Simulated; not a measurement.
# ZnS2: symmetry broken, then relaxed

This session takes ZnS2 and sets out to break the symmetry and see whether a relaxation comes back.

Computed with an electronic-structure code (DFT PBEsol, scalar-relativistic, plane waves, PAW, unless a step's input says otherwise).

## 1. Starting point

It takes space group Pa-3 (No. 205, cubic). The conventional cell has a = 5.888 Å, b = 5.888 Å, c = 5.888 Å, α = 90.00°, β = 90.00°, γ = 90.00°. Zn (site symmetry -3) has 6 S at 2.49 Å in its first shell of neighbours. S (site symmetry 3) has 1 S at 2.08 Å and 3 Zn at 2.49 Å in its first shell of neighbours.

Coordinates:

```cif
data_structure
_symmetry_space_group_name_H-M 'Pa-3'
_symmetry_Int_Tables_number 205
_cell_length_a 5.8883
_cell_length_b 5.8883
_cell_length_c 5.8883
_cell_angle_alpha 90.000
_cell_angle_beta 90.000
_cell_angle_gamma 90.000
_cell_volume 204.16
loop_
_atom_site_label
_atom_site_type_symbol
_atom_site_symmetry_multiplicity
_atom_site_Wyckoff_symbol
_atom_site_fract_x
_atom_site_fract_y
_atom_site_fract_z
_atom_site_occupancy
Zn1 Zn 4 a 0.50000 0.50000 0.00000 1
S1 S 8 c 0.10175 0.89825 0.39825 1
```

It goes back to an entry of the Materials Project, which need not be the stable form.

It is the result of an earlier relaxation at this level (volume 17.01 Å³/atom; gap on the mesh: 1.41 eV).

## 2. The reference cell

The reference gives a free energy of -20207.9987 eV, pressure 0.04 GPa, largest force 0.005 eV/Å and gap on the mesh 1.30 eV. It was computed beforehand with the settings of the runs below.

## 3. Breaking the symmetry

All atoms moved at random, sigma 0.4 Å a component. Displacements in the unstrained cell, with the mean shift removed:

```csv
atom,ux (Å),uy (Å),uz (Å)
Zn1,-0.558,0.442,0.109
Zn2,0.111,0.198,-0.308
Zn3,-0.180,0.040,-0.052
Zn4,0.110,-0.410,-0.288
S5,0.135,-0.279,0.177
S6,-0.339,0.388,0.544
S7,0.029,-0.308,0.263
S8,-0.199,0.373,-0.547
S9,-0.329,0.105,0.036
S10,0.737,-0.547,-0.531
S11,0.156,-0.021,0.360
S12,0.326,0.019,0.236
```

## 4. The disturbed cell, one point

The input, input.yaml:

```yaml
crystal:
  lattice:
    - [5.8882712479, 0.0, 0.0]
    - [0.0, 5.8882712479, 0.0]
    - [0.0, 0.0, 5.8882712479]
  atoms:
    - { symbol: Zn, position: [0.4052994771, 0.5750559012, 0.0184787539] }
    - { symbol: Zn, position: [0.5188048357, 0.0335753337, 0.4477756859] }
    - { symbol: Zn, position: [-0.0306311917, 0.5068306844, 0.4912256354] }
    - { symbol: Zn, position: [0.0187390154, -0.0696888064, -0.0488959923] }
    - { symbol: S, position: [0.1247329408, 0.8509524668, 0.42826441] }
    - { symbol: S, position: [0.8406010053, 0.4640917493, 0.1941072477] }
    - { symbol: S, position: [0.4032400213, 0.0494212769, 0.9429901582] }
    - { symbol: S, position: [0.5679681636, 0.6650974869, 0.5089248153] }
    - { symbol: S, position: [0.842416714, 0.1196554493, 0.6078035502] }
    - { symbol: S, position: [0.2269470458, 0.508882325, 0.8081356186] }
    - { symbol: S, position: [0.6283140774, 0.8946628317, 0.1629253638] }
    - { symbol: S, position: [0.4535678953, 0.4014633011, 0.4382647533] }
basis:
  ecutwfc: 420
kpoints:
  mp_grid: { grid: [4, 4, 4] }
hamiltonian:
  xc: pbesol
scf:
  occupations: { method: gaussian, width: 0.05 }
output:
  forces: true
  stress: true
  eigenvalues: true
  write_density: true
  write_potential: true
  elf: true
  volumetric_format: npy
```

Command:

```sh
$ dft run input.yaml --threads 2 --pin off --max-ram 5120MiB --backend cpu --events-out ev --progress --plain --runs-dir out
```

The log of the run:

```text
Warning: RAYON_NUM_THREADS=2 ignored (pool sized by the plan → 2); use --threads N
Engine: dft, aarch64-unknown-linux-gnu
Pseudopotentials: kind: paw
Pseudopotential: Zn, paw, valence charge 12, recommended cutoff 420 eV (normal), Zn.paw
Pseudopotential: S, paw, valence charge 6, recommended cutoff 420 eV (normal), S.paw
Functional definition: PBEsol
  exchange = pbesol_x
  correlation = pbesol_c
Crystal: 12 atoms, lattice volume = 204.157 Å³
Basis set: ecut = 420 eV, 3911 PW (Γ), exchange–correlation on 80×80×80 points (8 copies of the dense FFT grid, shifted against one another)
Bands: 60, of which v1, the nominal top of the filled ones, is band 48 counted from 1 (47 counted from 0)
Symmetry: 1 space group operations
Space group: P1 (ITA 1), of the structure as read, at distance tolerance 5.9e-5 Å
k-points: 36 of 64 (time reversal used)
Non-local potential: Zn, projectors of the file, l = 0: 2, l = 1: 2, l = 2: 3, l = 3: 1
Non-local potential: S, projectors of the file, l = 0: 2, l = 1: 2, l = 2: 2
PAW form: soft (Blöchl's): semilocal exchange-correlation on the pseudo side does not see the compensation charge
PAW frozen core: Zn, regenerated for the run's functional, and the local potential with it (the file was generated under x = pbe(κ = 0.804, μ = 0.2195149727645171), c = pbe(β = 0.06672455060314922))
PAW frozen core: S, regenerated for the run's functional, and the local potential with it (the file was generated under x = pbe(κ = 0.804, μ = 0.2195149727645171), c = pbe(β = 0.06672455060314922))
PAW one-centre angular grid: Zn, 590 points (default); XC on 64 Gauss nodes
PAW one-centre angular grid: S, 110 points (default); XC on 64 Gauss nodes
Initial density: superposition of atomic densities (neutral atoms: chi_scale 0, normalization atom), corrected by the library's trained network
Initial wavefunctions: pseudopotential atomic-orbital guess
Functional: x = pbesol(κ = 0.804, μ = 0.12345679012345678), c = pbesol(β = 0.046)
SCF iter   1: F=—  HF=-20193.514311 eV  |F-HF|=—  |Δ(HF+E_count)|=         —  Δρ=8.95e-3  dr2=2.85e-1  ethr=1.77e-3  ⟨swp⟩=6.8  Hψ=9751  notcnv=0  defer=65
preconditioner: auto → Kerker (q_TF=auto, 2.406 Å⁻¹)  [metal: Δε(μ)=0.008 eV  Ē_g=10.277 eV  σ=0.050 eV  W_gap=0.09  n_scr=56 (ndim 8)  ℏωp=25.5 eV  f_vac=0.009  D(μ)=6.40/eV (n_scr^D=32)]
SCF iter   2: F=—  HF=-20193.462973 eV  |F-HF|=—  |Δ(HF+E_count)|=   5.13e-2  Δρ=4.91e-3  dr2=9.73e-2  ethr=2.97e-4  ⟨swp⟩=1.9  Hψ=2603  notcnv=0  defer=176
SCF iter   3: F=—  HF=-20193.448140 eV  |F-HF|=—  |Δ(HF+E_count)|=   1.48e-2  Δρ=2.32e-3  dr2=7.82e-3  ethr=1.01e-4  ⟨swp⟩=2.0  Hψ=3643  notcnv=0  defer=191
SCF iter   4: F=—  HF=-20193.444396 eV  |F-HF|=—  |Δ(HF+E_count)|=   3.74e-3  Δρ=8.20e-4  dr2=1.31e-3  ethr=8.14e-6  ⟨swp⟩=2.0  Hψ=3477  notcnv=0  defer=191
SCF iter   5: F=—  HF=-20193.444263 eV  |F-HF|=—  |Δ(HF+E_count)|=   1.33e-4  Δρ=2.49e-4  dr2=3.22e-4  ethr=1.37e-6  ⟨swp⟩=2.7  Hψ=4128  notcnv=0  defer=200
SCF iter   6: F=—  HF=-20193.444256 eV  |F-HF|=—  |Δ(HF+E_count)|=   7.08e-6  Δρ=1.03e-4  dr2=3.87e-5  ethr=3.35e-7  ⟨swp⟩=2.0  Hψ=3334  notcnv=0  defer=200
SCF iter   7: F=—  HF=-20193.444299 eV  |F-HF|=—  |Δ(HF+E_count)|=   4.30e-5  Δρ=1.11e-4  dr2=1.84e-5  ethr=4.04e-8  ⟨swp⟩=2.0  Hψ=3617  notcnv=0  defer=200
SCF iter   8: F=—  HF=-20193.444290 eV  |F-HF|=—  |Δ(HF+E_count)|=   8.41e-6  Δρ=2.66e-5  dr2=2.79e-6  ethr=1.92e-8  ⟨swp⟩=2.0  Hψ=3614  notcnv=0  defer=201
SCF iter   9: F=—  HF=-20193.444291 eV  |F-HF|=—  |Δ(HF+E_count)|=   4.57e-7  Δρ=7.26e-6  dr2=3.07e-7  ethr=2.90e-9  ⟨swp⟩=2.0  Hψ=3412  notcnv=0  defer=201
SCF iter  10: F=-20193.444291 eV  HF=-20193.444291 eV  |F-HF|=4.24e-8  |Δ(HF+E_count)|=   3.38e-8  Δρ=4.01e-6  dr2=3.80e-8  ethr=1.04e-10  ⟨swp⟩=14.9  Hψ=16860  notcnv=0
SCF 1 converged in 10 iterations: F = -20193.444291 eV  dr2 = 3.80e-8
SCF converged after 10 iterations
Free energy (F): -20193.444291 eV
Harris-Foulkes:  -20193.444291 eV  (|F-HF|=4.24e-8)
Internal energy: -20193.432997 eV  (E = F + TS)
E sigma→0 (E₀):  -20193.438644 eV
Entropy (-TS):   -0.011293 eV (-0.941 meV/atom)
Fermi energy:    8.280853 eV
--- Per-component energies (eV) ---
  E_band       = 117.175615
  E_kinetic    = 1410.897438
  E_local      = -8720.849998  (includes V_loc(G=0)·N_el)
  E_nonlocal   = 2695.271692
  E_hartree    = 3634.844538
  E_xc         = -1323.698194
  E_vxc        = -924.187083  (∫ρ·V_xc dr)
  E_paw        = -11831.579465  (= ΣΔE_a)
  E_vpaw       = -1613.649330  (= ΣTr[D̂ρ^β])
  E_aug_tail   = -0.001441  (compensation charges beyond the density's cutoff)
  E_ewald      = -6062.002582
  E_core_change = 3.685014  (= ΣΔE_core)
  E_smearing   = -0.011293  (= −TS)
  E_closure    = 0.000000  (closes the sum)
  Σ components = -20193.444291   (vs F -20193.444291, Δ=0.00e0)
--- Forces (eV/Å), atoms counted from 1 ---
  atom   1  Zn    11.64192338     3.84932857    13.69287653
  atom   2  Zn    -2.54820105     1.93158665     3.86210725
  atom   3  Zn     2.21285809     0.02833983     5.03943579
  atom   4  Zn    -0.06898286     0.09915915     0.19467026
  atom   5  S     -0.29296217     2.75219559    -0.54730929
  atom   6  S     -1.44371912    -2.00036089    -6.67915317
  atom   7  S     -0.24024279     1.45516860    -1.25158430
  atom   8  S      4.94943947     5.41713008     5.43090256
  atom   9  S      2.39221788    -0.87546377     2.00384314
  atom  10  S    -12.40342139    -4.21597337   -11.97601495
  atom  11  S      0.83196642    -1.91889723    -5.90244463
  atom  12  S     -5.03087825    -6.52224170    -3.86735390
  max |Σ_I F_I| component: 2.85e-5 eV/Å
--- Stress (GPa, compression-positive) ---
       16.927124       5.391982      14.765511
        5.391982      25.616218       7.673654
       14.765512       7.673654      33.033509
  P = ⅓ Tr σ = 25.1923 GPa (251.923 kbar)
--- Band table (eV; the first three rows and the last of 36) ---
  k-point 0: bands = ["-10.3006", "-7.7122", "-6.2496", "-5.5788", "-4.8319", "-4.3052", "-3.8399", "-2.8697", "-1.0736", "-0.9383", "-0.6520", "-0.5887", "-0.1052", "-0.0597", "0.1949", "0.2838", "0.3228", "0.3285", "0.4696", "0.5082", "0.6381", "0.7118", "0.9174", "1.0370", "1.1582", "1.2555", "1.4302", "1.4616", "1.5459", "1.6320", "1.9205", "2.5878", "2.8274", "3.0626", "3.6455", "3.8022", "4.1122", "4.2198", "4.5006", "5.2503", "5.4951", "5.7515", "6.5182", "6.8200", "7.6078", "8.1347", "8.2988", "8.4951", "8.9839", "9.1107", "9.7212", "10.7798", "11.3314", "11.6732", "12.0381", "12.6994", "13.0027", "13.4390", "13.8946", "14.4298"]
  k-point 1: bands = ["-10.2764", "-7.7353", "-6.2569", "-5.6271", "-4.7768", "-4.2743", "-3.9267", "-2.8867", "-1.0842", "-0.8682", "-0.6732", "-0.5992", "-0.0803", "-0.0379", "0.1387", "0.2747", "0.3201", "0.3318", "0.4255", "0.5271", "0.6461", "0.7541", "0.9060", "1.0475", "1.1789", "1.2157", "1.4146", "1.4481", "1.5207", "1.5828", "1.8450", "2.5424", "2.7096", "3.0685", "3.4223", "4.0696", "4.2385", "4.5645", "4.7421", "5.2577", "5.7970", "6.0821", "6.5470", "7.0667", "7.2775", "7.9834", "8.2283", "8.3682", "8.5105", "9.0537", "10.0251", "10.8491", "11.0554", "11.5845", "11.9807", "12.4411", "13.1041", "13.2768", "13.6692", "13.8906"]
  k-point 2: bands = ["-10.2514", "-7.7621", "-6.2551", "-5.6725", "-4.7368", "-4.2266", "-4.0191", "-2.9019", "-1.0827", "-0.8175", "-0.7359", "-0.5508", "-0.0855", "-0.0245", "0.0677", "0.2632", "0.3226", "0.3325", "0.3996", "0.5382", "0.6546", "0.8282", "0.9025", "1.0566", "1.1657", "1.1856", "1.3912", "1.4332", "1.4848", "1.5825", "1.7991", "2.4382", "2.6299", "2.8786", "3.7033", "4.2282", "4.3592", "4.8480", "4.9313", "5.3661", "5.8723", "6.5514", "6.6319", "6.9446", "7.2832", "7.6469", "7.9277", "8.2658", "8.5051", "8.9442", "10.1561", "10.9738", "11.2829", "11.4018", "11.5954", "12.1453", "12.6556", "13.1620", "13.4605", "13.8982"]
  k-point 35: bands = ["-10.1352", "-7.7267", "-6.3473", "-5.5542", "-5.1720", "-4.7804", "-3.7866", "-3.1683", "-0.9257", "-0.7499", "-0.6536", "-0.2181", "-0.1440", "-0.0633", "0.1071", "0.2459", "0.2944", "0.3460", "0.3783", "0.5628", "0.6268", "0.7519", "0.8920", "0.9665", "1.2531", "1.3843", "1.4431", "1.4618", "1.4851", "2.2240", "2.5272", "2.9021", "3.0323", "3.0451", "3.8089", "4.0172", "4.4476", "4.5910", "5.1491", "5.4835", "5.6372", "5.7328", "6.3803", "6.4625", "6.8139", "7.5365", "7.9176", "8.1397", "8.6450", "8.9844", "9.7601", "9.9813", "10.5845", "11.3171", "12.0167", "12.4245", "12.6801", "13.0562", "13.5224", "13.6080"]
```

Wall time 32 s (2 threads of Arm Neoverse V2, shared host); peak memory 0.62 GiB.

Density in a lattice plane of the grid's cell (edges 5.89 and 5.89 Å, at 0.428 of the third edge), which holds Zn and S.

Values in e/Å³, 12 rows by 12 columns:
```
 0.73  0.93  1.03  0.84  0.33  0.48  1.31  0.87  0.29  0.13  0.11  0.24
 0.90  0.58  0.55  0.90  0.29  0.26  0.46  0.52  0.29  0.12  0.08  0.24
 0.66  1.14  1.00  0.53  0.21  0.37  0.91  1.07  0.67  0.22  0.10  0.21
 0.47  0.52  0.39  0.19  0.16  0.51  1.12  1.08  0.96  0.35  0.19  0.30
 2.20  0.55  0.17  0.12  0.24  0.69  1.34  1.14  0.68  0.34  0.41  1.60
 8.47  0.89  0.16  0.21  0.63  1.15  1.50  0.95  0.35  0.27  0.63  5.23
 1.50  0.41  0.13  0.30  1.05  0.61  0.69  0.87  0.26  0.19  0.41  1.20
 0.22  0.11  0.07  0.22  0.80  1.04  1.19  0.74  0.20  0.13  0.20  0.27
 0.11  0.05  0.04  0.09  0.30  0.69  0.79  0.41  0.17  0.16  0.21  0.19
 0.13  0.06  0.04  0.05  0.14  0.41  0.78  0.55  0.25  0.28  0.35  0.27
 0.18  0.15  0.14  0.12  0.18  1.44 14.84  5.13  0.50  0.34  0.38  0.29
 0.35  0.58  0.62  0.37  0.27  1.83 22.19  7.25  0.53  0.25  0.22  0.24
```
Columns run along the first of these edges and rows up along the second, over one cell in 12 and 12 even steps from the bottom left corner. Atoms in the plane (fractional): Zn at (0.52, 0.03), S at (0.12, 0.85), S at (0.45, 0.40).

ELF in the same plane.

Values, 12 rows by 12 columns:
```
0.78 0.49 0.59 0.87 0.43 0.17 0.13 0.18 0.18 0.11 0.11 0.39
0.79 0.17 0.10 0.80 0.43 0.23 0.38 0.44 0.29 0.09 0.06 0.48
0.79 0.82 0.74 0.69 0.21 0.54 0.83 0.83 0.77 0.39 0.08 0.32
0.27 0.58 0.67 0.28 0.12 0.61 0.71 0.59 0.84 0.55 0.16 0.18
0.10 0.19 0.19 0.10 0.28 0.63 0.80 0.68 0.65 0.34 0.21 0.13
0.01 0.16 0.12 0.39 0.78 0.65 0.76 0.70 0.29 0.20 0.25 0.04
0.13 0.19 0.13 0.68 0.90 0.21 0.14 0.70 0.25 0.17 0.27 0.17
0.17 0.13 0.10 0.63 0.87 0.56 0.73 0.82 0.25 0.09 0.19 0.20
0.17 0.06 0.03 0.22 0.59 0.75 0.76 0.54 0.15 0.17 0.31 0.30
0.31 0.08 0.04 0.05 0.16 0.21 0.20 0.20 0.20 0.48 0.67 0.62
0.31 0.30 0.41 0.29 0.15 0.12 0.01 0.05 0.22 0.52 0.69 0.59
0.55 0.76 0.83 0.74 0.20 0.10 0.00 0.02 0.21 0.31 0.43 0.37
```
Columns run along the first of these edges and rows up along the second, over one cell in 12 and 12 even steps from the bottom left corner. Atoms in the plane (fractional): Zn at (0.52, 0.03), S at (0.12, 0.85), S at (0.45, 0.40).

Both are smooth fields of the valence electrons: close to the nuclei they are not physical.

Outside the cores ELF peaks at 0.93 in the shell around S, 0.8 Å from S; 0.93 beside S, off the lines to its neighbours, 0.8 Å from S; 0.91 on the S–Zn line, 0.9 Å from S.

(Continued in part 2 of 2.)
